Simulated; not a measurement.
**NbIr: a two-dimensional strain map**

The task, for NbIr: strain the cell in the xy plane and along z independently.

Program: an electronic-structure code. Level of theory: DFT LDA, scalar-relativistic, plane waves, PAW. These are calculated values, not measurements.

## Step 1: Starting point

It takes space group P4/mmm (No. 123, tetragonal). Conventional cell: a = 2.848 Å, b = 2.848 Å, c = 3.863 Å, α = 90.00°, β = 90.00°, γ = 90.00°. Nb (site symmetry 4/mmm) has 8 Ir at 2.79 Å and 4 Nb at 2.85 Å as nearest neighbours. Ir (site symmetry 4/mmm) is surrounded by 8 Nb at 2.79 Å and 4 Ir at 2.85 Å.

Structure file:

```
Nb Ir
1.0
     2.84800    0.00000    0.00000
     0.00000    2.84800    0.00000
     0.00000    0.00000    3.86300
Nb Ir
1 1
Direct
  0.50000 0.50000 0.50000
  0.00000 0.00000 0.00000
```

The structure comes from the Crystallography Open Database.

## Step 2: Probe: one point at the start

The input, input.yaml:

```yaml
crystal:
  lattice:
    - [2.848, 0.0, 0.0]
    - [0.0, 2.848, 0.0]
    - [0.0, 0.0, 3.863]
  atoms:
    - { symbol: Nb, position: [0.5, 0.5, 0.5] }
    - { symbol: Ir, position: [0.0, 0.0, 0.0] }
basis:
  ecutwfc: 420
kpoints:
  mp_grid: { grid: [6, 6, 6] }
hamiltonian:
  xc: lda
scf:
  occupations: { method: gaussian, width: 0.1 }
output:
  forces: true
  stress: true
  eigenvalues: true
```

The program printed, shortened:

```text
Warning: RAYON_NUM_THREADS=1 ignored (pool sized by the plan → 1); use --threads N
[...]
Pseudopotentials: kind: paw
Pseudopotential: Nb, paw, valence charge 13, recommended cutoff 420 eV (normal), Nb.paw
Pseudopotential: Ir, paw, valence charge 17, recommended cutoff 420 eV (normal), Ir.paw
Functional definition: SPW92
[...]
Crystal: 2 atoms, lattice volume = 31.333 Å³
Basis set: ecut = 420 eV, 625 PW (Γ)
Bands: 19, of which v1, the nominal top of the filled ones, is band 15 counted from 1 (14 counted from 0)
Symmetry: 16 space group operations
Space group: P4/mmm (ITA 123), of the structure as read, at distance tolerance 3.2e-5 Å
k-points: 40 of 216
[...]
SCF iter   1: F=—  HF=-16107.050514 eV  |F-HF|=—  |Δ(HF+E_count)|=         —  Δρ=1.08e-2  dr2=3.75e-2  ethr=1.77e-3  ⟨swp⟩=4.3  Hψ=3040  notcnv=0
[...]
SCF iter   6: F=-16107.042974 eV  HF=-16107.042974 eV  |F-HF|=1.34e-9  |Δ(HF+E_count)|=   2.58e-8  Δρ=3.33e-6  dr2=2.31e-9  ethr=2.01e-10  ⟨swp⟩=2.5  Hψ=2593  notcnv=0
[...]
SCF converged after 6 iterations
Free energy (F): -16107.042974 eV
[...]
E sigma→0 (E₀):  -16107.039501 eV
Entropy (-TS):   -0.006947 eV (-3.473 meV/atom)
Fermi energy:    21.670787 eV
[...]
--- Forces (eV/Å), atoms counted from 1 ---
  atom   1  Nb     0.00000000    -0.00000000     0.00000000
  atom   2  Ir    -0.00000000     0.00000000     0.00000000
[...]
--- Stress (GPa, compression-positive) ---
       -7.592435       0.000000       0.000000
        0.000000      -7.592435       0.000000
        0.000000       0.000000      -4.890075
  P = ⅓ Tr σ = -6.6916 GPa (-66.916 kbar)
--- Band table (eV; the first three rows and the last of 40) ---
  k-point 0: bands = ["-70.4777", "-33.1710", "-27.2971", "-27.1694", "-27.1694", "-9.3684", "-8.7603", "-8.7603", "13.0168", "15.6475", "16.0314", "19.2904", "19.2904", "20.5872", "21.2757", "23.0320", "25.3834", "25.9991", "26.0400"]
[...]
```

Wall time 1.6 s (1 thread of an x86-64 CPU, shared host); peak memory 0.43 GiB.

The cell is taken as given, not relaxed at this level.

## Step 3: The reference: the undisturbed cell on the scan's mesh

input.yaml, as its differences from that of step 2:

```diff
@@ -11,3 +11,3 @@
 kpoints:
-  mp_grid: { grid: [6, 6, 6] }
+  mp_grid: { grid: [16, 16, 12] }
 hamiltonian:
@@ -15,3 +15,3 @@
 scf:
-  occupations: { method: gaussian, width: 0.1 }
+  occupations: { method: gaussian, width: 0.15 }
 output:
```

The program printed, shortened:

```text
Warning: RAYON_NUM_THREADS=1 ignored (pool sized by the plan → 1); use --threads N
[...]
[... 4 set-up lines as earlier in the session ...]
[...]
Crystal: 2 atoms, lattice volume = 31.333 Å³
Basis set: ecut = 420 eV, 625 PW (Γ)
Bands: 19, of which v1, the nominal top of the filled ones, is band 15 counted from 1 (14 counted from 0)
[... 2 set-up lines as earlier in the session ...]
k-points: 315 of 3072
[...]
SCF iter   1: F=—  HF=-16107.059095 eV  |F-HF|=—  |Δ(HF+E_count)|=         —  Δρ=8.25e-3  dr2=2.05e-2  ethr=1.77e-3  ⟨swp⟩=4.3  Hψ=23706  notcnv=0
[...]
SCF iter   6: F=-16107.057391 eV  HF=-16107.057391 eV  |F-HF|=1.38e-10  |Δ(HF+E_count)|=  1.09e-11  Δρ=1.76e-6  dr2=4.70e-10  ethr=3.08e-11  ⟨swp⟩=2.3  Hψ=19873  notcnv=0
[...]
SCF converged after 6 iterations
Free energy (F): -16107.057391 eV
[...]
E sigma→0 (E₀):  -16107.048314 eV
Entropy (-TS):   -0.018155 eV (-9.078 meV/atom)
Fermi energy:    21.525727 eV
[...]
--- Forces (eV/Å), atoms counted from 1 ---
  atom   1  Nb    -0.00000000    -0.00000000     0.00000000
  atom   2  Ir    -0.00000000     0.00000000     0.00000000
[...]
--- Stress (GPa, compression-positive) ---
       -6.741392       0.000000       0.000000
        0.000000      -6.741392       0.000000
        0.000000       0.000000      -6.820400
  P = ⅓ Tr σ = -6.7677 GPa (-67.677 kbar)
--- Band table (eV; the first three rows and the last of 315) ---
  k-point 0: bands = ["-70.5210", "-33.1715", "-27.3666", "-27.1931", "-27.1931", "-9.3244", "-8.7831", "-8.7831", "13.0284", "15.6214", "16.0245", "19.2695", "19.2695", "20.5581", "21.2766", "23.0209", "25.3795", "25.9671", "26.0412"]
[...]
```

It took 8.4 s on 1 thread of an x86-64 CPU, shared host; peak memory 0.56 GiB.

The reference gives a free energy of -16107.0574 eV, pressure -6.77 GPa, largest force 0.000 eV/Å and gap on the mesh none (metal).

## Step 4: Next: a two-dimensional strain map

The cell is strained by p along both x and y and by q along z, with fractional coordinates fixed.

## Step 5: p = -0.080, q = -0.080

input.yaml, as its differences from that of step 3:

```diff
@@ -2,5 +2,5 @@
   lattice:
-    - [2.848, 0.0, 0.0]
-    - [0.0, 2.848, 0.0]
-    - [0.0, 0.0, 3.863]
+    - [2.62016, 0.0, 0.0]
+    - [0.0, 2.62016, 0.0]
+    - [0.0, 0.0, 3.55396]
   atoms:
```

The program printed, shortened:

```text
Warning: RAYON_NUM_THREADS=1 ignored (pool sized by the plan → 1); use --threads N
[...]
[... 4 set-up lines as earlier in the session ...]
[...]
Crystal: 2 atoms, lattice volume = 24.399 Å³
Basis set: ecut = 420 eV, 487 PW (Γ)
Bands: 19, of which v1, the nominal top of the filled ones, is band 15 counted from 1 (14 counted from 0)
[... 1 set-up line as earlier in the session ...]
Space group: P4/mmm (ITA 123), of the structure as read, at distance tolerance 2.9e-5 Å
k-points: 315 of 3072
[...]
SCF iter   1: F=—  HF=-16105.378556 eV  |F-HF|=—  |Δ(HF+E_count)|=         —  Δρ=1.66e-2  dr2=1.40e-1  ethr=1.77e-3  ⟨swp⟩=4.7  Hψ=25098  notcnv=0
[...]
SCF iter   6: F=-16105.353172 eV  HF=-16105.353172 eV  |F-HF|=1.87e-10  |Δ(HF+E_count)|=   4.95e-8  Δρ=1.95e-5  dr2=2.80e-8  ethr=3.33e-10  ⟨swp⟩=6.0  Hψ=26598  notcnv=0
[...]
SCF converged after 6 iterations
Free energy (F): -16105.353172 eV
[...]
E sigma→0 (E₀):  -16105.345760 eV
Entropy (-TS):   -0.014825 eV (-7.413 meV/atom)
Fermi energy:    28.830339 eV
[...]
--- Forces (eV/Å), atoms counted from 1 ---
  atom   1  Nb     0.00000000    -0.00000000     0.00000000
  atom   2  Ir    -0.00000000    -0.00000000     0.00000000
[...]
--- Stress (GPa, compression-positive) ---
      105.573689       0.000000       0.000000
        0.000000     105.573689       0.000000
        0.000000       0.000000     114.954467
  P = ⅓ Tr σ = 108.7006 GPa (1087.006 kbar)
--- Band table (eV; the first three rows and the last of 315) ---
  k-point 0: bands = ["-63.6689", "-25.6735", "-20.7380", "-20.3091", "-20.3091", "-1.9088", "-0.8641", "-0.8641", "18.7940", "20.7976", "21.0087", "25.6004", "25.6004", "27.2487", "28.5565", "30.8457", "34.3541", "34.8417", "35.0746"]
[...]
```

It took 6.7 s on 1 thread of an x86-64 CPU, shared host; peak memory 0.53 GiB.

## Step 6: p = -0.080, q = 0.000

input.yaml, as its differences from that of step 5:

```diff
@@ -4,3 +4,3 @@
     - [0.0, 2.62016, 0.0]
-    - [0.0, 0.0, 3.55396]
+    - [0.0, 0.0, 3.863]
   atoms:
```

The program printed, shortened:

```text
[...]
SCF converged after 6 iterations
Free energy (F): -16106.368788 eV
[...]
E sigma→0 (E₀):  -16106.359820 eV
Entropy (-TS):   -0.017936 eV (-8.968 meV/atom)
Fermi energy:    26.088713 eV
[...]
--- Forces (eV/Å), atoms counted from 1 ---
  atom   1  Nb     0.00000000    -0.00000000    -0.00000000
  atom   2  Ir    -0.00000000     0.00000000     0.00000000
[...]
--- Stress (GPa, compression-positive) ---
       62.289404      -0.000000       0.000000
       -0.000000      62.289404      -0.000000
        0.000000      -0.000000      43.215190
  P = ⅓ Tr σ = 55.9313 GPa (559.313 kbar)
--- Band table (eV; the first three rows and the last of 315) ---
  k-point 0: bands = ["-66.1548", "-28.3707", "-23.1143", "-22.7348", "-22.7348", "-4.5861", "-3.5227", "-3.5227", "16.5903", "19.0770", "19.2962", "23.7239", "23.7239", "24.1014", "26.5800", "27.1525", "29.8583", "31.8230", "31.8230"]
[...]
```

It took 11 s on 1 thread of an x86-64 CPU, shared host; peak memory 0.54 GiB.

## Step 7: At p = -0.080, q = 0.080

input.yaml, as its differences from that of step 6:

```diff
@@ -4,3 +4,3 @@
     - [0.0, 2.62016, 0.0]
-    - [0.0, 0.0, 3.863]
+    - [0.0, 0.0, 4.17204]
   atoms:
```

The program printed, shortened:

```text
Warning: RAYON_NUM_THREADS=1 ignored (pool sized by the plan → 1); use --threads N
[...]
[... 4 set-up lines as earlier in the session ...]
[...]
Crystal: 2 atoms, lattice volume = 28.642 Å³
Basis set: ecut = 420 eV, 545 PW (Γ)
Bands: 19, of which v1, the nominal top of the filled ones, is band 15 counted from 1 (14 counted from 0)
[... 1 set-up line as earlier in the session ...]
Space group: P4/mmm (ITA 123), of the structure as read, at distance tolerance 3.1e-5 Å
k-points: 315 of 3072
[...]
SCF iter   1: F=—  HF=-16106.607731 eV  |F-HF|=—  |Δ(HF+E_count)|=         —  Δρ=6.85e-3  dr2=5.41e-3  ethr=1.77e-3  ⟨swp⟩=4.5  Hψ=23904  notcnv=0
[...]
SCF converged after 6 iterations
Free energy (F): -16106.607648 eV
[...]
E sigma→0 (E₀):  -16106.596117 eV
Entropy (-TS):   -0.023061 eV (-11.530 meV/atom)
Fermi energy:    23.821352 eV
[...]
--- Forces (eV/Å), atoms counted from 1 ---
  atom   1  Nb     0.00000000    -0.00000000    -0.00000000
  atom   2  Ir    -0.00000000     0.00000000     0.00000000
[...]
--- Stress (GPa, compression-positive) ---
       35.021469      -0.000000       0.000000
       -0.000000      35.021469       0.000000
        0.000000       0.000000      -3.498639
  P = ⅓ Tr σ = 22.1814 GPa (221.814 kbar)
--- Band table (eV; the first three rows and the last of 315) ---
  k-point 0: bands = ["-68.2941", "-30.7144", "-25.1563", "-24.8413", "-24.8413", "-6.8879", "-5.8364", "-5.8364", "14.7479", "17.5549", "17.7142", "21.4967", "22.1605", "22.1605", "23.9302", "24.7375", "26.1860", "29.0080", "29.0080"]
[...]
```

Wall time 13 s (1 thread of an x86-64 CPU, shared host); peak memory 0.55 GiB.

## Step 8: At p = 0.000, q = -0.080

input.yaml, as its differences from that of step 7:

```diff
@@ -2,5 +2,5 @@
   lattice:
-    - [2.62016, 0.0, 0.0]
-    - [0.0, 2.62016, 0.0]
-    - [0.0, 0.0, 4.17204]
+    - [2.848, 0.0, 0.0]
+    - [0.0, 2.848, 0.0]
+    - [0.0, 0.0, 3.55396]
   atoms:
```

The program printed, shortened:

```text
[...]
SCF converged after 6 iterations
Free energy (F): -16106.832789 eV
[...]
E sigma→0 (E₀):  -16106.824790 eV
Entropy (-TS):   -0.015998 eV (-7.999 meV/atom)
Fermi energy:    24.045294 eV
[...]
--- Forces (eV/Å), atoms counted from 1 ---
  atom   1  Nb     0.00000000    -0.00000000     0.00000000
  atom   2  Ir     0.00000000     0.00000000     0.00000000
[...]
--- Stress (GPa, compression-positive) ---
       14.052632       0.000000       0.000000
        0.000000      14.052632       0.000000
        0.000000       0.000000      38.742469
  P = ⅓ Tr σ = 22.2826 GPa (222.826 kbar)
--- Band table (eV; the first three rows and the last of 315) ---
  k-point 0: bands = ["-68.4361", "-30.7263", "-25.2826", "-25.1798", "-25.1798", "-6.9117", "-6.3760", "-6.3760", "14.8261", "17.1560", "17.4600", "21.0145", "21.0145", "22.8442", "23.4004", "25.9424", "28.5541", "28.8008", "28.8008"]
[...]
```

It took 8.3 s on 1 thread of an x86-64 CPU, shared host; peak memory 0.54 GiB.

## Step 9: p = 0.000, q = 0.080

input.yaml, as its differences from that of step 8:

```diff
@@ -4,3 +4,3 @@
     - [0.0, 2.848, 0.0]
-    - [0.0, 0.0, 3.55396]
+    - [0.0, 0.0, 4.17204]
   atoms:
```

The program printed, shortened:

```text
Warning: RAYON_NUM_THREADS=1 ignored (pool sized by the plan → 1); use --threads N
[...]
[... 4 set-up lines as earlier in the session ...]
[...]
Crystal: 2 atoms, lattice volume = 33.840 Å³
Basis set: ecut = 420 eV, 673 PW (Γ)
Bands: 19, of which v1, the nominal top of the filled ones, is band 15 counted from 1 (14 counted from 0)
[... 2 set-up lines as earlier in the session ...]
k-points: 315 of 3072
[...]
SCF iter   1: F=—  HF=-16106.722470 eV  |F-HF|=—  |Δ(HF+E_count)|=         —  Δρ=8.46e-3  dr2=1.43e-2  ethr=1.77e-3  ⟨swp⟩=4.3  Hψ=23558  notcnv=0
[...]
SCF iter   6: F=-16106.719833 eV  HF=-16106.719833 eV  |F-HF|=1.96e-9  |Δ(HF+E_count)|=   2.97e-8  Δρ=5.01e-6  dr2=7.27e-9  ethr=3.33e-10  ⟨swp⟩=4.8  Hψ=21080  notcnv=0
[...]
SCF converged after 6 iterations
Free energy (F): -16106.719833 eV
[...]
E sigma→0 (E₀):  -16106.707425 eV
Entropy (-TS):   -0.024816 eV (-12.408 meV/atom)
Fermi energy:    19.503624 eV
[...]
--- Forces (eV/Å), atoms counted from 1 ---
  atom   1  Nb     0.00000000     0.00000000     0.00000000
  atom   2  Ir    -0.00000000     0.00000000     0.00000000
[...]
--- Stress (GPa, compression-positive) ---
      -19.405919       0.000000       0.000000
        0.000000     -19.405919       0.000000
        0.000000       0.000000     -33.796007
  P = ⅓ Tr σ = -24.2026 GPa (-242.026 kbar)
--- Band table (eV; the first three rows and the last of 315) ---
  k-point 0: bands = ["-72.3619", "-35.2429", "-29.1620", "-29.0012", "-29.0012", "-11.3717", "-10.8207", "-10.8207", "11.5204", "14.2773", "14.7039", "17.8300", "17.8300", "18.2119", "19.7523", "20.3491", "22.1758", "23.6497", "23.6497"]
[...]
```

It took 11 s on 1 thread of an x86-64 CPU, shared host; peak memory 0.57 GiB.

## Step 10: p = 0.080, q = -0.080

input.yaml, as its differences from that of step 9:

```diff
@@ -2,5 +2,5 @@
   lattice:
-    - [2.848, 0.0, 0.0]
-    - [0.0, 2.848, 0.0]
-    - [0.0, 0.0, 4.17204]
+    - [3.07584, 0.0, 0.0]
+    - [0.0, 3.07584, 0.0]
+    - [0.0, 0.0, 3.55396]
   atoms:
```

The program printed, shortened:

```text
[...]
SCF converged after 6 iterations
Free energy (F): -16106.541688 eV
[...]
E sigma→0 (E₀):  -16106.529096 eV
Entropy (-TS):   -0.025183 eV (-12.592 meV/atom)
Fermi energy:    20.249620 eV
[...]
--- Forces (eV/Å), atoms counted from 1 ---
  atom   1  Nb     0.00000000    -0.00000000     0.00000000
  atom   2  Ir    -0.00000000     0.00000000     0.00000000
[...]
--- Stress (GPa, compression-positive) ---
      -27.074601       0.000000       0.000000
        0.000000     -27.074601       0.000000
        0.000000       0.000000      -2.957891
  P = ⅓ Tr σ = -19.0357 GPa (-190.357 kbar)
--- Band table (eV; the first three rows and the last of 315) ---
  k-point 0: bands = ["-72.1929", "-34.9874", "-28.9659", "-28.9659", "-28.9200", "-11.0831", "-10.8202", "-10.8202", "11.7039", "14.4441", "14.6081", "17.4872", "17.4872", "18.4954", "20.1143", "21.6461", "23.6186", "23.7895", "23.7895"]
[...]
```

Run time: 10 s. Hardware: 1 thread of an x86-64 CPU, shared host; peak memory 0.54 GiB.

## Step 11: p = 0.080, q = 0.000

input.yaml, as its differences from that of step 10:

```diff
@@ -4,3 +4,3 @@
     - [0.0, 3.07584, 0.0]
-    - [0.0, 0.0, 3.55396]
+    - [0.0, 0.0, 3.863]
   atoms:
```

The program printed, shortened:

```text
Warning: RAYON_NUM_THREADS=1 ignored (pool sized by the plan → 1); use --threads N
[...]
[... 4 set-up lines as earlier in the session ...]
[...]
Crystal: 2 atoms, lattice volume = 36.547 Å³
Basis set: ecut = 420 eV, 717 PW (Γ)
Bands: 19, of which v1, the nominal top of the filled ones, is band 15 counted from 1 (14 counted from 0)
[... 1 set-up line as earlier in the session ...]
Space group: P4/mmm (ITA 123), of the structure as read, at distance tolerance 3.3e-5 Å
k-points: 315 of 3072
[...]
SCF iter   1: F=—  HF=-16106.254969 eV  |F-HF|=—  |Δ(HF+E_count)|=         —  Δρ=6.87e-3  dr2=1.37e-2  ethr=1.77e-3  ⟨swp⟩=4.3  Hψ=23441  notcnv=0
[...]
SCF iter   6: F=-16106.255188 eV  HF=-16106.255188 eV  |F-HF|=2.66e-9  |Δ(HF+E_count)|=   1.96e-8  Δρ=3.00e-6  dr2=4.38e-9  ethr=2.37e-10  ⟨swp⟩=2.3  Hψ=20792  notcnv=0
[...]
SCF converged after 6 iterations
Free energy (F): -16106.255188 eV
[...]
E sigma→0 (E₀):  -16106.244209 eV
Entropy (-TS):   -0.021959 eV (-10.980 meV/atom)
Fermi energy:    18.036358 eV
[...]
--- Forces (eV/Å), atoms counted from 1 ---
  atom   1  Nb     0.00000000    -0.00000000    -0.00000000
  atom   2  Ir     0.00000000     0.00000000     0.00000000
[...]
--- Stress (GPa, compression-positive) ---
      -37.497052      -0.000000       0.000000
       -0.000000     -37.497052      -0.000000
        0.000000      -0.000000     -27.521954
  P = ⅓ Tr σ = -34.1720 GPa (-341.720 kbar)
--- Band table (eV; the first three rows and the last of 315) ---
  k-point 0: bands = ["-74.0415", "-37.1452", "-30.7715", "-30.7649", "-30.7649", "-13.2386", "-12.9365", "-12.9365", "10.2108", "13.0422", "13.3216", "15.8335", "15.8335", "17.1244", "17.5945", "19.3619", "21.3010", "21.4247", "21.4247"]
[...]
```

Run time: 11 s. Hardware: 1 thread of an x86-64 CPU, shared host; peak memory 0.58 GiB.

## Step 12: p = 0.080, q = 0.080

input.yaml, as its differences from that of step 11:

```diff
@@ -4,3 +4,3 @@
     - [0.0, 3.07584, 0.0]
-    - [0.0, 0.0, 3.863]
+    - [0.0, 0.0, 4.17204]
   atoms:
```

The program printed, shortened:

```text
[...]
SCF converged after 6 iterations
Free energy (F): -16105.589350 eV
[...]
E sigma→0 (E₀):  -16105.577160 eV
Entropy (-TS):   -0.024380 eV (-12.190 meV/atom)
Fermi energy:    16.169529 eV
[...]
--- Forces (eV/Å), atoms counted from 1 ---
  atom   1  Nb     0.00000000    -0.00000000    -0.00000000
  atom   2  Ir     0.00000000     0.00000000     0.00000000
[...]
--- Stress (GPa, compression-positive) ---
      -41.205759      -0.000000       0.000000
       -0.000000     -41.205759       0.000000
        0.000000      -0.000000     -44.033309
  P = ⅓ Tr σ = -42.1483 GPa (-421.483 kbar)
--- Band table (eV; the first three rows and the last of 315) ---
  k-point 0: bands = ["-75.5883", "-38.9951", "-32.3387", "-32.2703", "-32.2703", "-15.0671", "-14.7620", "-14.7620", "8.9701", "11.8255", "12.1987", "14.5084", "14.5084", "15.4898", "15.9010", "17.1978", "19.1648", "19.3737", "19.3761"]
[...]
```

Wall time 18 s (1 thread of an x86-64 CPU, shared host); peak memory 0.58 GiB.

## Step 13: All points together

Energy above the undisturbed cell in meV/atom; points alike by symmetry are filled in, and a dash was not computed:

| p \ q | -0.080 | -0.040 | 0.000 | 0.040 | 0.080 |
| --- | --- | --- | --- | --- | --- |
| -0.080 | 852.1 | – | 344.3 | – | 224.9 |
| -0.040 | – | – | – | – | – |
| 0.000 | 112.3 | – | 0.0 | – | 168.8 |
| 0.040 | – | – | – | – | – |
| 0.080 | 257.9 | – | 401.1 | – | 734.0 |

Pressure in GPa:

```
 p \ q  -0.080  -0.040  0.000  0.040  0.080
-0.080   108.7       –   55.9      –   22.2
-0.040       –       –      –      –      –
 0.000    22.3       –   -6.8      –  -24.2
 0.040       –       –      –      –      –
 0.080   -19.0       –  -34.2      –  -42.1
```

## Step 14: Outcome

| quantity | value |
| --- | --- |
| highest point | 852.1 meV/atom at (p, q) = (-0.080, -0.080) |
| lowest point away from the origin | 112.3 meV/atom at (0.000, -0.080) |

**Reading.** The undisturbed cell is the lowest computed point. At |p| = |q| = 0.080, points where p and q have the same sign cost 793.1 meV/atom on average, those of opposite sign 241.4: stretching in the plane is cheaper with a contraction along z. Spin-orbit coupling is left out for Ir.
